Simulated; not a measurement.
# TiClF3: single points with varied inputs, part 2 of 2

Gaussian basis; the settings change from run to run. The steps go on from the part before.

### 7 PBE/def2-SVP

Options: charge -1, multiplicity 2, atoms shaken by 0.03 Å, the search for lower states set to off.

Contents of in.yaml:

```yaml
crystal:
  periodic: [false, false, false]
  atoms:
    - {symbol: F, position_ang: [-0.878967, -0.350759, 1.511509]}
    - {symbol: Ti, position_ang: [-0.030298, -0.132233, 0.016030]}
    - {symbol: F, position_ang: [1.667967, -0.640495, 0.227288]}
    - {symbol: F, position_ang: [-0.716661, -0.980972, -1.271865]}
    - {symbol: Cl, position_ang: [-0.042970, 2.027008, -0.512789]}
basis:
  gaussian: {orbitals: def2-SVP}
total_charge: -1
magnetization: {spin_polarized: true, initial_magnetization: 1}
hamiltonian: {xc: {name: PBE}}
scf: {lower_state_search: off}
```

On the command line:

```
$ dft run in.yaml --threads 4 --pin off --events-out ev --progress --plain --max-ram 10444MiB
```

The log of the run:

```text
Functional definition: PBE
  name "PBE"
  cite "Perdew, Burke & Ernzerhof, Phys. Rev. Lett. 77, 3865 (1996) doi:10.1103/PhysRevLett.77.3865"
  parent pbe
  parameter kappa = 0.804
  parameter beta = 0.06672455060314922
  exchange = pbe_x(kappa = kappa, mu = beta*pi^2/3)
  correlation = pbe_c(beta = beta)
these checks for a lower state are left out or cut short: stability, starts, cluster_reference, orbital_swaps, neighbouring_geometries, increment
1019 factors; their error is unknown
mean field evaluation 1: about -43764.4131 eV, gradient 1.1e1 eV
mean field evaluation 2: about -43758.6811 eV, gradient 3.0e1 eV
mean field evaluation 4: about -43764.6635 eV, gradient 7.5e0 eV
mean field evaluation 8: about -43761.8095 eV, gradient 1.9e1 eV
mean field evaluation 16: about -43764.9412 eV, gradient 7.8e-3 eV
mean field -43764.94117217 eV, -1608.3319231348 hartree, gradient 2.1e-6 eV, S^2 0.751733; 0 other end points of the search recorded, 0 dependent functions left out
reference -43764.94123002 eV, -1608.3319252606 hartree; 34, 33 occupied and 57, 58 virtual orbitals, 1019 factors
Total energy: -43764.94123002 eV, -1608.3319252606 hartree
Checks for a lower state left out: stability, starts, cluster_reference, orbital_swaps, neighbouring_geometries, increment
```

Run time: 1.9 s. Hardware: 4 threads of Arm Neoverse V2, shared host.

⟨S²⟩ 0.752.

### 8 revPBE/def2-TZVPD

Set apart from the defaults: density fitting with def2-universal-jkfit, D3(BJ) with three-body dispersion.

Contents of in.yaml:

```yaml
crystal:
  periodic: [false, false, false]
  atoms:
    - {symbol: F, position_ang: [-0.887486, -0.378873, 1.468673]}
    - {symbol: Ti, position_ang: [0.010099, -0.096642, 0.009616]}
    - {symbol: F, position_ang: [1.642858, -0.645201, 0.227181]}
    - {symbol: F, position_ang: [-0.721887, -0.981301, -1.292587]}
    - {symbol: Cl, position_ang: [0.006215, 2.028316, -0.454283]}
basis:
  gaussian: {orbitals: def2-TZVPD, fitting: {mean_field: def2-universal-jkfit}}
hamiltonian: {xc: {name: revPBE}, dispersion: d3bjatm}
```

Launched as before.

The log of the run:

```text
Functional definition: revPBE
  name "revPBE"
  cite "Zhang & Yang, Phys. Rev. Lett. 80, 890 (1998) doi:10.1103/PhysRevLett.80.890"
  cite "Perdew, Burke & Ernzerhof, Phys. Rev. Lett. 77, 3865 (1996) doi:10.1103/PhysRevLett.77.3865"
  parameter kappa = 1.245
  parameter beta = 0.06672455060314922
  exchange = pbe_x(kappa = kappa, mu = beta*pi^2/3)
  correlation = pbe_c(beta = beta)
623 factors; integrals over basis functions are off by at most 1.6e0 eV
mean field evaluation 1: about -43788.1052 eV, gradient 6.1e1 eV
mean field evaluation 2: about -43709.6981 eV, gradient 2.6e2 eV
mean field evaluation 4: about -43790.6449 eV, gradient 3.8e1 eV
mean field evaluation 8: about -43793.3184 eV, gradient 8.5e-2 eV
mean field evaluation 16: about -43793.3212 eV, gradient 2.8e-5 eV
mean field -43793.32115101 eV, -1609.3748681204 hartree, gradient 2.8e-5 eV, S^2 0.000000; 0 other end points of the search recorded, 0 dependent functions left out
reference -43793.32123883 eV, -1609.3748713478 hartree; 33, 33 occupied and 181, 181 virtual orbitals, 623 factors
Total energy: -43793.54582041 eV, -1609.3831245684 hartree
```

Run time: 1.6 s. Hardware: 4 threads of Arm Neoverse V2, shared host; peak memory 0.26 GiB.

### 9 wB97X/def2-SVPD

Set apart from the defaults: coordinates scaled by 0.92, finite nuclei, high accuracy.

Contents of in.yaml:

```yaml
crystal:
  periodic: [false, false, false]
  atoms:
    - {symbol: F, position_ang: [-0.816488, -0.348563, 1.351179]}
    - {symbol: Ti, position_ang: [0.009291, -0.088910, 0.008846]}
    - {symbol: F, position_ang: [1.511429, -0.593585, 0.209006]}
    - {symbol: F, position_ang: [-0.664136, -0.902797, -1.189180]}
    - {symbol: Cl, position_ang: [0.005718, 1.866051, -0.417940]}
basis:
  gaussian: {orbitals: def2-SVPD, nuclear_model: gaussian}
hamiltonian: {xc: {name: wB97X}}
accuracy: high
output: {forces: true}
```

Same command.

The log of the run:

```text
Functional definition: wB97X
  name "wB97X"
  cite "Chai & Head-Gordon, J. Chem. Phys. 128, 084106 (2008) doi:10.1063/1.2834918"
  cite "Becke, J. Chem. Phys. 107, 8554 (1997) doi:10.1063/1.475007"
  parameter omega = 0.3/bohr
  parameter cx = 0.157706
  parameter cx1 = 0.726479
  parameter cx2 = 1.04760
  parameter cx3 = -5.70635
  parameter cx4 = 13.2794
  parameter css1 = -4.33879
  parameter css2 = 18.2308
  parameter css3 = -31.7430
  parameter css4 = 17.2901
  parameter cos1 = 2.37031
  parameter cos2 = -11.3995
  parameter cos3 = 6.58405
  parameter cos4 = -3.78132
  # The coefficients of nought are those of the uniform gas.
  exchange = spin_sum(e_x_unif_sr(omega)*poly(b97_u_x, 1 - cx, cx1, cx2, cx3, cx4)) + cx*exact_x_sr(omega)
      + exact_x_lr(omega)
  correlation = spin_sum(e_c_pw_same_spin*poly(b97_u_same, 1, css1, css2, css3, css4))
      + integral(e_c_pw_opposite_spin*poly(b97_u_opposite, 1, cos1, cos2, cos3, cos4))
2681 factors; integrals over basis functions are off by at most 4.1e-9 eV
510 factors; integrals over basis functions are off by at most 2.4e-9 eV
mean field evaluation 1: about -43772.3741 eV, gradient 6.7e1 eV
mean field evaluation 2: about -43750.4638 eV, gradient 1.5e2 eV
mean field evaluation 4: about -43779.9336 eV, gradient 3.5e0 eV
mean field evaluation 8: about -43780.0286 eV, gradient 1.5e-1 eV
mean field evaluation 16: about -43780.0287 eV, gradient 1.3e-4 eV
mean field -43780.02873054 eV, -1608.8863806780 hartree, gradient 1.3e-8 eV, S^2 0.000000; 0 other end points of the search recorded, 0 dependent functions left out
the calculation of the forces begins
reference -43780.02872629 eV, -1608.8863805220 hartree; 33, 33 occupied and 97, 97 virtual orbitals, 2681 factors
Total energy: -43780.02872629 eV, -1608.8863805220 hartree
Atom 0 at    -0.816488    -0.348563     1.351179 Å, force    -3.901568    -1.291225     6.356374 eV/Å
Atom 1 at     0.009291    -0.088910     0.008846 Å, force    -0.004458     2.368483    -0.516859 eV/Å
Atom 2 at     1.511429    -0.593585     0.209006 Å, force     7.097546    -2.448974     0.959879 eV/Å
Atom 3 at    -0.664136    -0.902797    -1.189180 Å, force    -3.181820    -3.909977    -5.646424 eV/Å
Atom 4 at     0.005718     1.866051    -0.417940 Å, force    -0.009699     5.281693    -1.152970 eV/Å
Dipole moment:     0.000094    -0.057013     0.012463 e Å
```

It took 19 s on 4 threads of Arm Neoverse V2, shared host; peak memory 0.99 GiB.

Largest force 7.569 eV/Å, dipole 0.28 D.

### 10 BLYP/def2-SVP

Set apart from the defaults: unrestricted orbitals, coordinates scaled by 1.05, D4 dispersion.

Contents of in.yaml:

```yaml
crystal:
  periodic: [false, false, false]
  atoms:
    - {symbol: F, position_ang: [-0.931861, -0.397816, 1.542107]}
    - {symbol: Ti, position_ang: [0.010604, -0.101474, 0.010096]}
    - {symbol: F, position_ang: [1.725001, -0.677461, 0.238540]}
    - {symbol: F, position_ang: [-0.757981, -1.030367, -1.357216]}
    - {symbol: Cl, position_ang: [0.006526, 2.129732, -0.476997]}
basis:
  gaussian: {orbitals: def2-SVP}
magnetization: {spin_polarized: true, initial_magnetization: 0}
hamiltonian: {xc: {name: BLYP}, dispersion: d4}
```

Launched as before.

The log of the run:

```text
Functional definition: BLYP
  name "BLYP"
  cite "Becke, Phys. Rev. A 38, 3098 (1988) doi:10.1103/PhysRevA.38.3098"
  cite "Lee, Yang & Parr, Phys. Rev. B 37, 785 (1988) doi:10.1103/PhysRevB.37.785"
  parameter beta = 0.0042
  parameter a = 0.04918
  parameter b = 0.132
  parameter c = 0.2533
  parameter d = 0.349
  exchange = b88_x(beta = beta)
  correlation = lyp_c(a = a, b = b, c = c, d = d)
1019 factors; their error is unknown
mean field evaluation 1: about -43775.2317 eV, gradient 4.8e1 eV
mean field evaluation 2: about -43222.1802 eV, gradient 3.4e2 eV
mean field evaluation 4: about -43781.3232 eV, gradient 2.3e1 eV
mean field evaluation 8: about -43783.4504 eV, gradient 1.0e-1 eV
mean field evaluation 16: about -43783.4056 eV, gradient 1.1e-4 eV
mean field -43783.40557739 eV, -1609.0104775108 hartree, gradient 2.0e-5 eV, S^2 0.000000; 0 other end points of the search recorded, 0 dependent functions left out
reference -43783.40600554 eV, -1609.0104932453 hartree; 33, 33 occupied and 58, 58 virtual orbitals, 1019 factors
Total energy: -43783.63578786 eV, -1609.0189375895 hartree
```

It took 1.3 s on 4 threads of Arm Neoverse V2, shared host.

⟨S²⟩ 0.000.

### 11 The runs in one table

| level | charge | multiplicity | geometry | functions | energy (eV) | time |
| --- | --- | --- | --- | --- | --- | --- |
| PBE/def2-TZVPP | 0 | 1 | relaxed | 199 | -43782.620 | 7 s |
| r2SCAN0/def2-TZVPD | 0 | 1 | relaxed | 214 | -43793.663 | 6 s |
| MP2/cc-pVTZ-DK | 0 | 1 | scaled | 192 | -43913.529 | 16 s |
| HSE06/x2c-TZVPPall | 1 | 2 | shaken | 199 | -43934.562 | 34 s |
| wPBEh/def2-SVPD | 0 | 1 | relaxed | 130 | -43768.491 | 7.5 s |
| PBE/def2-SVP | -1 | 2 | shaken | 91 | -43764.941 | 1.9 s |
| revPBE/def2-TZVPD | 0 | 1 | relaxed | 214 | -43793.546 | 1.6 s |
| wB97X/def2-SVPD | 0 | 1 | scaled | 130 | -43780.029 | 19 s |
| BLYP/def2-SVP | 0 | 1 | scaled | 91 | -43783.636 | 1.3 s |

### 12 Results

This closing draws on all 2 parts.

```
                                         quantity                     value
                                             runs                         9
                                         quickest      BLYP/def2-SVP, 1.3 s
                                          slowest  HSE06/x2c-TZVPPall, 34 s
spread of total energies, same state and geometry                   25.2 eV
                  dipole, same state and geometry            0.18 to 0.19 D
```

HSE06/x2c-TZVPPall took 26 times as long as BLYP/def2-SVP. The jobs differ in tasks and options as well as level. 
